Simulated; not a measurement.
# C5H6F2: a spread of methods and bases

Aim: run C5H6F2 under a spread of inputs, and see what each costs and gives.

Computed with an electronic-structure code, Gaussian basis. Level: the settings change from run to run.

### Step 1. The relaxed structure

An earlier PBE0-D4 in a triple-zeta def2 set relaxation fixed the geometry.

SMILES `FC1=CCCC1F`, 13 atoms, charge 0, spin multiplicity 1.

Atoms are counted from 1 here; the program's logs count them from 0.

Bond lengths: F1–C2 1.329 Å, C2–C3 1.324 Å, C2–C6 1.489 Å, C3–C4 1.496 Å, C3–H8 1.082 Å, C4–C5 1.541 Å, C4–H9 1.095 Å, C4–H10 1.093 Å, C5–C6 1.523 Å, C5–H11 1.090 Å, C5–H12 1.092 Å, C6–F7 1.396 Å, C6–H13 1.093 Å. Angles: F1–C2–C3 126.4°, F1–C2–C6 119.4°, C3–C2–C6 114.1°, C2–C3–C4 110.5°, C2–C3–H8 124.9°, C4–C3–H8 124.6°, C3–C4–C5 103.6°, C3–C4–H9 110.8°, C3–C4–H10 112.2°, C5–C4–H9 112.3°, C5–C4–H10 111.6°, H9–C4–H10 106.5°, C4–C5–C6 106.5°, C4–C5–H11 113.6°, C4–C5–H12 109.8°, C6–C5–H11 110.2°, C6–C5–H12 109.0°, H11–C5–H12 107.6° and more.

Coordinates:

```xyz
13
C5H6F2
F    -1.7661   -1.0241    1.6521
C    -0.8033   -0.5809    0.8499
C     0.4337   -1.0477    0.7736
C     1.2283   -0.2629   -0.2218
C     0.1712    0.6165   -0.9177
C    -1.0660    0.5923   -0.0291
F    -1.1581    1.7478    0.7485
H     0.8264   -1.8626    1.3676
H     1.9994    0.3324    0.2787
H     1.7479   -0.9072   -0.9360
H     0.4967    1.6443   -1.0806
H    -0.0816    0.1916   -1.8910
H    -2.0082    0.5259   -0.5795
```

### Step 2. PBE0/cc-pVTZ

Set apart from the defaults: atoms shaken by 0.08 Å, D3(BJ) dispersion, high accuracy.

Input file in.yaml:

```yaml
crystal:
  periodic: [false, false, false]
  atoms:
    - {symbol: F, position_ang: [-1.811723, -1.107368, 1.630702]}
    - {symbol: C, position_ang: [-0.783907, -0.495128, 0.865169]}
    - {symbol: C, position_ang: [0.531642, -1.139799, 0.787100]}
    - {symbol: C, position_ang: [1.128427, -0.279586, -0.330253]}
    - {symbol: C, position_ang: [0.105643, 0.614922, -0.922492]}
    - {symbol: C, position_ang: [-1.089580, 0.334277, -0.154259]}
    - {symbol: F, position_ang: [-1.127066, 1.705785, 0.701001]}
    - {symbol: H, position_ang: [0.715767, -1.819369, 1.338806]}
    - {symbol: H, position_ang: [1.976727, 0.276473, 0.327641]}
    - {symbol: H, position_ang: [1.662782, -0.875343, -1.028953]}
    - {symbol: H, position_ang: [0.506995, 1.644017, -1.023739]}
    - {symbol: H, position_ang: [-0.040959, 0.190085, -1.837117]}
    - {symbol: H, position_ang: [-1.932783, 0.537128, -0.639283]}
basis:
  gaussian: {orbitals: cc-pVTZ}
hamiltonian: {xc: {name: PBE0}, dispersion: d3bj}
accuracy: high
output: {forces: true}
```

Started as:

```console
dft run in.yaml --threads 4 --pin off --events-out ev --progress --plain --max-ram 11315MiB
```

What it wrote:

```text
Functional definition: PBE0
  name "PBE0"
  cite "Adamo & Barone, J. Chem. Phys. 110, 6158 (1999) doi:10.1063/1.478522"
  cite "Perdew, Burke & Ernzerhof, Phys. Rev. Lett. 77, 3865 (1996) doi:10.1103/PhysRevLett.77.3865"
  parent pbe
  parameter a = 0.25
  parameter kappa = 0.804
  parameter beta = 0.06672455060314922
  exchange = (1 - a)*pbe_x(kappa = kappa, mu = beta*pi^2/3) + a*exact_x
  correlation = pbe_c(beta = beta)
5296 factors; integrals over basis functions are off by at most 8.1e-9 eV
mean field evaluation 1: about -10697.0286 eV, gradient 5.8e1 eV
mean field evaluation 2: about -10694.6460 eV, gradient 6.5e1 eV
mean field evaluation 4: about -10704.0047 eV, gradient 7.2e0 eV
mean field evaluation 8: about -10704.3759 eV, gradient 1.2e0 eV
mean field evaluation 16: about -10704.3784 eV, gradient 3.0e-4 eV
mean field -10704.37838585 eV, -393.3786499919 hartree, gradient 9.5e-8 eV, S^2 0.000000; 0 other end points of the search recorded, 0 dependent functions left out
the calculation of the forces begins
reference -10704.37838851 eV, -393.3786500896 hartree; 27, 27 occupied and 267, 267 virtual orbitals, 5296 factors
Total energy: -10704.62348055 eV, -393.3876570558 hartree
Atom 0 at    -1.811723    -1.107368     1.630702 Å, force     1.812653     1.684596    -1.120563 eV/Å
Atom 1 at    -0.783907    -0.495128     0.865169 Å, force     2.427598    -8.828475     3.254426 eV/Å
Atom 2 at     0.531642    -1.139799     0.787100 Å, force    -8.919800    13.023285    -8.319343 eV/Å
Atom 3 at     1.128427    -0.279586    -0.330253 Å, force     4.367321    -0.410944     4.428761 eV/Å
Atom 4 at     0.105643     0.614922    -0.922492 Å, force     1.994587    -0.085578     0.711428 eV/Å
Atom 5 at    -1.089580     0.334277    -0.154259 Å, force     1.780575     6.677965     1.794011 eV/Å
Atom 6 at    -1.127066     1.705785     0.701001 Å, force    -0.555701    -0.512573    -0.396655 eV/Å
Atom 7 at     0.715767    -1.819369     1.338806 Å, force     3.369944    -8.825354     6.929447 eV/Å
Atom 8 at     1.976727     0.276473     0.327641 Å, force    -1.461335    -0.687211    -1.932712 eV/Å
Atom 9 at     1.662782    -0.875343    -1.028953 Å, force     0.596940    -0.467269    -0.753647 eV/Å
Atom 10 at     0.506995     1.644017    -1.023739 Å, force    -1.008682    -0.521528     0.207896 eV/Å
Atom 11 at    -0.040959     0.190085    -1.837117 Å, force    -0.482471    -0.651096    -3.151695 eV/Å
Atom 12 at    -1.932783     0.537128    -0.639283 Å, force    -3.921630    -0.395819    -1.651354 eV/Å
Dipole moment:     0.465547    -0.360393    -0.570379 e Å
```

Run time: 17 s. Hardware: 4 threads of Intel Xeon 6975P-C, shared host; peak memory 2.9 GiB.

Largest force 17.843 eV/Å, dipole 3.94 D.

### Step 3. PBE0/aug-cc-pVDZ

Set apart from the defaults: D3(BJ) dispersion, high accuracy.

Input file in.yaml:

```yaml
crystal:
  periodic: [false, false, false]
  atoms:
    - {symbol: F, position_ang: [-1.766103, -1.024149, 1.652056]}
    - {symbol: C, position_ang: [-0.803282, -0.580935, 0.849938]}
    - {symbol: C, position_ang: [0.433747, -1.047722, 0.773599]}
    - {symbol: C, position_ang: [1.228278, -0.262941, -0.221773]}
    - {symbol: C, position_ang: [0.171201, 0.616515, -0.917668]}
    - {symbol: C, position_ang: [-1.065970, 0.592320, -0.029145]}
    - {symbol: F, position_ang: [-1.158061, 1.747752, 0.748453]}
    - {symbol: H, position_ang: [0.826376, -1.862645, 1.367592]}
    - {symbol: H, position_ang: [1.999446, 0.332397, 0.278711]}
    - {symbol: H, position_ang: [1.747923, -0.907173, -0.935974]}
    - {symbol: H, position_ang: [0.496738, 1.644289, -1.080602]}
    - {symbol: H, position_ang: [-0.081557, 0.191599, -1.891037]}
    - {symbol: H, position_ang: [-2.008237, 0.525893, -0.579452]}
basis:
  gaussian: {orbitals: aug-cc-pVDZ}
hamiltonian: {xc: {name: PBE0}, dispersion: d3bj}
accuracy: high
```

Launched as before.

What it wrote:

```text
Functional definition: PBE0
  name "PBE0"
  cite "Adamo & Barone, J. Chem. Phys. 110, 6158 (1999) doi:10.1063/1.478522"
  cite "Perdew, Burke & Ernzerhof, Phys. Rev. Lett. 77, 3865 (1996) doi:10.1103/PhysRevLett.77.3865"
  parent pbe
  parameter a = 0.25
  parameter kappa = 0.804
  parameter beta = 0.06672455060314922
  exchange = (1 - a)*pbe_x(kappa = kappa, mu = beta*pi^2/3) + a*exact_x
  correlation = pbe_c(beta = beta)
4195 factors; integrals over basis functions are off by at most 3.1e-9 eV
mean field evaluation 1: about -10695.7295 eV, gradient 6.4e1 eV
mean field evaluation 2: about -10689.9227 eV, gradient 7.9e1 eV
mean field evaluation 4: about -10705.5794 eV, gradient 5.9e0 eV
mean field evaluation 8: about -10705.8509 eV, gradient 6.8e-1 eV
mean field evaluation 16: about -10705.8518 eV, gradient 2.2e-4 eV
mean field -10705.85175749 eV, -393.4327954010 hartree, gradient 1.9e-8 eV, S^2 0.000000; 0 other end points of the search recorded, 0 dependent functions left out
reference -10705.85176559 eV, -393.4327956984 hartree; 27, 27 occupied and 188, 188 virtual orbitals, 4195 factors
Total energy: -10706.09531336 eV, -393.4417459140 hartree
```

Run time: 7.5 s. Hardware: 4 threads of Intel Xeon 6975P-C, shared host; peak memory 1.6 GiB.

### Step 4. wB97M-V/cc-pVDZ

This run has coordinates scaled by 1.12, high accuracy.

Input file in.yaml:

```yaml
crystal:
  periodic: [false, false, false]
  atoms:
    - {symbol: F, position_ang: [-1.978035, -1.147046, 1.850302]}
    - {symbol: C, position_ang: [-0.899675, -0.650647, 0.951930]}
    - {symbol: C, position_ang: [0.485797, -1.173449, 0.866430]}
    - {symbol: C, position_ang: [1.375671, -0.294494, -0.248385]}
    - {symbol: C, position_ang: [0.191746, 0.690497, -1.027788]}
    - {symbol: C, position_ang: [-1.193887, 0.663398, -0.032642]}
    - {symbol: F, position_ang: [-1.297029, 1.957482, 0.838268]}
    - {symbol: H, position_ang: [0.925541, -2.086162, 1.531703]}
    - {symbol: H, position_ang: [2.239380, 0.372284, 0.312157]}
    - {symbol: H, position_ang: [1.957674, -1.016034, -1.048290]}
    - {symbol: H, position_ang: [0.556347, 1.841604, -1.210274]}
    - {symbol: H, position_ang: [-0.091344, 0.214591, -2.117961]}
    - {symbol: H, position_ang: [-2.249225, 0.589000, -0.648986]}
basis:
  gaussian: {orbitals: cc-pVDZ}
hamiltonian: {xc: {name: wB97M-V}}
accuracy: high
output: {forces: true}
```

The command is unchanged.

What it wrote:

```text
Functional definition: wB97M-V
  name "wB97M-V"
  cite "Mardirossian & Head-Gordon, J. Chem. Phys. 144, 214110 (2016) doi:10.1063/1.4952647"
  cite "Becke, J. Chem. Phys. 107, 8554 (1997) doi:10.1063/1.475007"
  cite "Vydrov & Van Voorhis, J. Chem. Phys. 133, 244103 (2010) doi:10.1063/1.3521275"
  # Of w^i u^j: cxij and so on, Table III.
  parameter omega = 0.3/bohr
  parameter cx = 0.15
  parameter cx01 = 1.007
  parameter cx10 = 0.259
  parameter css00 = 0.443
  parameter css04 = -1.437
  parameter css10 = -4.535
  parameter css20 = -3.390
  parameter css43 = 4.278
  parameter cos00 = 1.000
  parameter cos10 = 1.358
  parameter cos20 = 2.924
  parameter cos21 = -8.812
  parameter cos60 = -1.390
  parameter cos61 = 9.142
  parameter b = 6.0
  parameter c = 0.01
  gx(w, u) = 1 - cx + cx01*u + cx10*w
  gss(w, u) = css00 + css04*u^4 + css10*w + css20*w^2 + css43*w^4*u^3
  gos(w, u) = cos00 + cos10*w + (cos20 + cos21*u)*w^2 + (cos60 + cos61*u)*w^6
  exchange = spin_sum(e_x_unif_sr(omega)*gx(b97_w, b97_u_x)) + cx*exact_x_sr(omega) + exact_x_lr(omega)
  correlation = spin_sum(e_c_pw_mod_same_spin*gss(b97_w, b97_u_same))
      + integral(e_c_pw_mod_opposite_spin*gos(b97_w_opposite, b97_u_opposite)) + vv10(b, c)
3083 factors; integrals over basis functions are off by at most 7.3e-9 eV
479 factors; integrals over basis functions are off by at most 2.1e-9 eV
mean field evaluation 1: about -10705.4038 eV, gradient 3.7e1 eV
mean field evaluation 2: about -10705.2145 eV, gradient 4.3e1 eV
mean field evaluation 4: about -10708.2614 eV, gradient 2.1e0 eV
mean field evaluation 8: about -10708.4332 eV, gradient 1.4e-1 eV
mean field evaluation 16: about -10708.4333 eV, gradient 4.5e-4 eV
mean field -10708.43325408 eV, -393.5276636508 hartree, gradient 4.2e-8 eV, S^2 0.000000; 0 other end points of the search recorded, 0 dependent functions left out
the calculation of the forces begins
reference -10708.43325847 eV, -393.5276638119 hartree; 27, 27 occupied and 101, 101 virtual orbitals, 3083 factors
Total energy: -10708.43325847 eV, -393.5276638119 hartree
Atom 0 at    -1.978035    -1.147046     1.850302 Å, force     3.293159     1.445868    -2.708668 eV/Å
Atom 1 at    -0.899675    -0.650647     0.951930 Å, force     2.680710    -0.492152    -0.137428 eV/Å
Atom 2 at     0.485797    -1.173449     0.866430 Å, force    -3.275454     1.779417    -0.141334 eV/Å
Atom 3 at     1.375671    -0.294494    -0.248385 Å, force    -0.513081    -0.011049     0.278428 eV/Å
Atom 4 at     0.191746     0.690497    -1.027788 Å, force    -0.264860    -0.122479     0.343507 eV/Å
Atom 5 at    -1.193887     0.663398    -0.032642 Å, force     0.371421    -0.155357     0.628180 eV/Å
Atom 6 at    -1.297029     1.957482     0.838268 Å, force     0.411897    -3.407618    -2.281474 eV/Å
Atom 7 at     0.925541    -2.086162     1.531703 Å, force    -1.219110     2.380208    -1.751589 eV/Å
Atom 8 at     2.239380     0.372284     0.312157 Å, force    -2.281464    -1.601883    -1.309405 eV/Å
Atom 9 at     1.957674    -1.016034    -1.048290 Å, force    -1.607058     1.722001     1.972888 eV/Å
Atom 10 at     0.556347     1.841604    -1.210274 Å, force    -0.913133    -2.878110     0.637785 eV/Å
Atom 11 at    -0.091344     0.214591    -2.117961 Å, force     0.618262     1.078511     2.783734 eV/Å
Atom 12 at    -2.249225     0.589000    -0.648986 Å, force     2.698710     0.262643     1.685374 eV/Å
Dipole moment:     0.458589    -0.236778    -0.537536 e Å
```

Wall time 17 s (4 threads of Intel Xeon 6975P-C, shared host); peak memory 1.1 GiB.

Largest force 4.502 eV/Å, dipole 3.58 D.

### Step 5. r2SCAN/def2-TZVPP

This run has charge -1, multiplicity 2, a grid of angular degree 47, the search for lower states set to full.

Input file in.yaml:

```yaml
crystal:
  periodic: [false, false, false]
  atoms:
    - {symbol: F, position_ang: [-1.766103, -1.024149, 1.652056]}
    - {symbol: C, position_ang: [-0.803282, -0.580935, 0.849938]}
    - {symbol: C, position_ang: [0.433747, -1.047722, 0.773599]}
    - {symbol: C, position_ang: [1.228278, -0.262941, -0.221773]}
    - {symbol: C, position_ang: [0.171201, 0.616515, -0.917668]}
    - {symbol: C, position_ang: [-1.065970, 0.592320, -0.029145]}
    - {symbol: F, position_ang: [-1.158061, 1.747752, 0.748453]}
    - {symbol: H, position_ang: [0.826376, -1.862645, 1.367592]}
    - {symbol: H, position_ang: [1.999446, 0.332397, 0.278711]}
    - {symbol: H, position_ang: [1.747923, -0.907173, -0.935974]}
    - {symbol: H, position_ang: [0.496738, 1.644289, -1.080602]}
    - {symbol: H, position_ang: [-0.081557, 0.191599, -1.891037]}
    - {symbol: H, position_ang: [-2.008237, 0.525893, -0.579452]}
basis:
  gaussian: {orbitals: def2-TZVPP, final_grid: {core_spheres: 20, valence_spheres: 16, degree: 47}}
total_charge: -1
magnetization: {spin_polarized: true, initial_magnetization: 1}
hamiltonian: {xc: {name: r2SCAN}}
scf: {lower_state_search: full}
output: {forces: true}
```

Same command.

What it wrote:

```text
Functional definition: r2SCAN
  name "r2SCAN"
  cite "Furness, Kaplan, Ning, Perdew & Sun, J. Phys. Chem. Lett. 11, 8208 (2020) doi:10.1021/acs.jpclett.0c02405"
  cite "Furness, Kaplan, Ning, Perdew & Sun, J. Phys. Chem. Lett. 11, 9248 (2020) doi:10.1021/acs.jpclett.0c03077"
  parent r2scan
  parameter k0 = 0.174
  parameter k1 = 0.065
  parameter a1 = 4.9479
  exchange = r2scan_x(k0 = k0, k1 = k1, a1 = a1)
  correlation = r2scan_c
1566 factors; their error is unknown
mean field evaluation 1: about -10702.0727 eV, gradient 4.8e1 eV
mean field evaluation 2: about -10672.2675 eV, gradient 8.8e1 eV
mean field evaluation 4: about -10712.5047 eV, gradient 1.0e1 eV
mean field evaluation 8: about -10713.0309 eV, gradient 2.9e-1 eV
mean field evaluation 16: about -10712.9889 eV, gradient 6.8e-3 eV
mean field evaluation 32: about -10712.9889 eV, gradient 2.1e-5 eV
mean field evaluation 64: about -10712.6009 eV, gradient 3.3e0 eV
mean field evaluation 96: about -10712.9889 eV, gradient 1.2e-4 eV
mean field evaluation 128: about -10712.9889 eV, gradient 1.9e-4 eV
mean field evaluation 160: about -10712.9889 eV, gradient 4.0e-5 eV
mean field -10712.98891264 eV, -393.6950810148 hartree, gradient 6.1e-6 eV, S^2 0.754554; 11 other end points of the search recorded, 0 dependent functions left out
the calculation of the forces begins
reference -10712.98892670 eV, -393.6950815314 hartree; 28, 27 occupied and 273, 274 virtual orbitals, 1566 factors
Total energy: -10712.98892670 eV, -393.6950815314 hartree
Atom 0 at    -1.766103    -1.024149     1.652056 Å, force    -1.424588    -0.826578     1.293670 eV/Å
Atom 1 at    -0.803282    -0.580935     0.849938 Å, force    -1.866874     3.577757    -2.168217 eV/Å
Atom 2 at     0.433747    -1.047722     0.773599 Å, force     3.305088    -2.484578    -0.015820 eV/Å
Atom 3 at     1.228278    -0.262941    -0.221773 Å, force    -0.025923    -0.269175     0.415288 eV/Å
Atom 4 at     0.171201     0.616515    -0.917668 Å, force    -0.016292     0.201050     0.388391 eV/Å
Atom 5 at    -1.065970     0.592320    -0.029145 Å, force     0.857037    -3.492354     0.530381 eV/Å
Atom 6 at    -1.158061     1.747752     0.748453 Å, force    -0.537956     2.537158     0.854141 eV/Å
Atom 7 at     0.826376    -1.862645     1.367592 Å, force     0.110149    -0.102252    -0.101731 eV/Å
Atom 8 at     1.999446     0.332397     0.278711 Å, force     0.265390     0.531536     0.008078 eV/Å
Atom 9 at     1.747923    -0.907173    -0.935974 Å, force     0.102931     0.037901    -0.089297 eV/Å
Atom 10 at     0.496738     1.644289    -1.080602 Å, force     0.081760     0.025103    -0.118156 eV/Å
Atom 11 at    -0.081557     0.191599    -1.891037 Å, force    -0.238778    -0.166639    -0.589296 eV/Å
Atom 12 at    -2.008237     0.525893    -0.579452 Å, force    -0.611943     0.431072    -0.407430 eV/Å
Dipole moment:     0.130570     0.064941    -0.101125 e Å
```

Wall time 26 s (4 threads of Intel Xeon 6975P-C, shared host); peak memory 1.4 GiB.

Largest force 4.581 eV/Å, ⟨S²⟩ 0.755.

### Step 6. wB97/6-31G

Set apart from the defaults: atoms shaken by 0.15 Å, relativity set to scalar, high accuracy.

Input file in.yaml:

```yaml
crystal:
  periodic: [false, false, false]
  atoms:
    - {symbol: F, position_ang: [-1.875012, -0.938295, 1.616438]}
    - {symbol: C, position_ang: [-0.931570, -0.409453, 0.871833]}
    - {symbol: C, position_ang: [0.264974, -1.120459, 0.880579]}
    - {symbol: C, position_ang: [1.263006, -0.316147, -0.014538]}
    - {symbol: C, position_ang: [0.068540, 0.685711, -0.998956]}
    - {symbol: C, position_ang: [-0.935010, 0.709666, -0.161346]}
    - {symbol: F, position_ang: [-1.182199, 1.763957, 0.614507]}
    - {symbol: H, position_ang: [0.981656, -1.814283, 1.110447]}
    - {symbol: H, position_ang: [2.037796, 0.380767, 0.355747]}
    - {symbol: H, position_ang: [1.759982, -0.936835, -1.145762]}
    - {symbol: H, position_ang: [0.706161, 1.714970, -0.841802]}
    - {symbol: H, position_ang: [0.019493, 0.419425, -1.779387]}
    - {symbol: H, position_ang: [-1.943924, 0.517582, -0.534798]}
basis:
  gaussian: {orbitals: 6-31G}
hamiltonian: {xc: {name: wB97}, pseudopotentials: {relativity: scalar}}
accuracy: high
output: {forces: true}
```

Launched as before.

What it wrote:

```text
Functional definition: wB97
  name "wB97"
  cite "Chai & Head-Gordon, J. Chem. Phys. 128, 084106 (2008) doi:10.1063/1.2834918"
  cite "Becke, J. Chem. Phys. 107, 8554 (1997) doi:10.1063/1.475007"
  parameter omega = 0.4/bohr
  parameter cx1 = 1.13116
  parameter cx2 = -2.74915
  parameter cx3 = 12.0900
  parameter cx4 = -5.71642
  parameter css1 = -2.55352
  parameter css2 = 11.8926
  parameter css3 = -26.9452
  parameter css4 = 17.0927
  parameter cos1 = 3.99051
  parameter cos2 = -17.0066
  parameter cos3 = 1.07292
  parameter cos4 = 8.88211
  # The coefficients of nought are those of the uniform gas.
  exchange = spin_sum(e_x_unif_sr(omega)*poly(b97_u_x, 1, cx1, cx2, cx3, cx4)) + exact_x_lr(omega)
  correlation = spin_sum(e_c_pw_same_spin*poly(b97_u_same, 1, css1, css2, css3, css4))
      + integral(e_c_pw_opposite_spin*poly(b97_u_opposite, 1, cos1, cos2, cos3, cos4))
1975 factors; integrals over basis functions are off by at most 3.5e-9 eV
569 factors; integrals over basis functions are off by at most 1.9e-9 eV
mean field evaluation 1: about -10707.0549 eV, gradient 3.6e1 eV
mean field evaluation 2: about -10708.5087 eV, gradient 3.0e1 eV
mean field evaluation 4: about -10710.0750 eV, gradient 1.8e0 eV
mean field evaluation 8: about -10710.0562 eV, gradient 1.5e-1 eV
mean field evaluation 16: about -10710.0564 eV, gradient 3.5e-4 eV
mean field -10710.05637833 eV, -393.5873123668 hartree, gradient 1.5e-8 eV, S^2 0.000000; 0 other end points of the search recorded, 0 dependent functions left out
the calculation of the forces begins
reference -10710.05637768 eV, -393.5873123427 hartree; 27, 27 occupied and 48, 48 virtual orbitals, 1975 factors
Total energy: -10710.05637768 eV, -393.5873123427 hartree
Relativity: scalar
Atom 0 at    -1.875012    -0.938295     1.616438 Å, force    -3.769880     0.231097     1.335439 eV/Å
Atom 1 at    -0.931570    -0.409453     0.871833 Å, force     7.483685    -4.554857    -0.902856 eV/Å
Atom 2 at     0.264974    -1.120459     0.880579 Å, force     0.244173     6.078584    -3.390118 eV/Å
Atom 3 at     1.263006    -0.316147    -0.014538 Å, force    -1.650724     0.153073    -7.205779 eV/Å
Atom 4 at     0.068540     0.685711    -0.998956 Å, force    13.317217     8.460207    18.158155 eV/Å
Atom 5 at    -0.935010     0.709666    -0.161346 Å, force   -10.641515    -4.338825     4.816986 eV/Å
Atom 6 at    -1.182199     1.763957     0.614507 Å, force     0.121906     5.614765     2.598034 eV/Å
Atom 7 at     0.981656    -1.814283     1.110447 Å, force    -0.043130    -3.310212     2.622394 eV/Å
Atom 8 at     2.037796     0.380767     0.355747 Å, force    -0.282380    -0.745624     0.369997 eV/Å
Atom 9 at     1.759982    -0.936835    -1.145762 Å, force    -1.208931     1.408616     4.238652 eV/Å
Atom 10 at     0.706161     1.714970    -0.841802 Å, force    -1.964169    -2.221795    -1.190491 eV/Å
Atom 11 at     0.019493     0.419425    -1.779387 Å, force    -1.359723    -6.810116   -19.890195 eV/Å
Atom 12 at    -1.943924     0.517582    -0.534798 Å, force    -0.246527     0.035087    -1.560218 eV/Å
Dipole moment:     0.353288    -0.098138    -0.418279 e Å
```

Wall time 6 s (4 threads of Intel Xeon 6975P-C, shared host).

Largest force 24.055 eV/Å, dipole 2.67 D.

(Continued in part 2 of 2.)
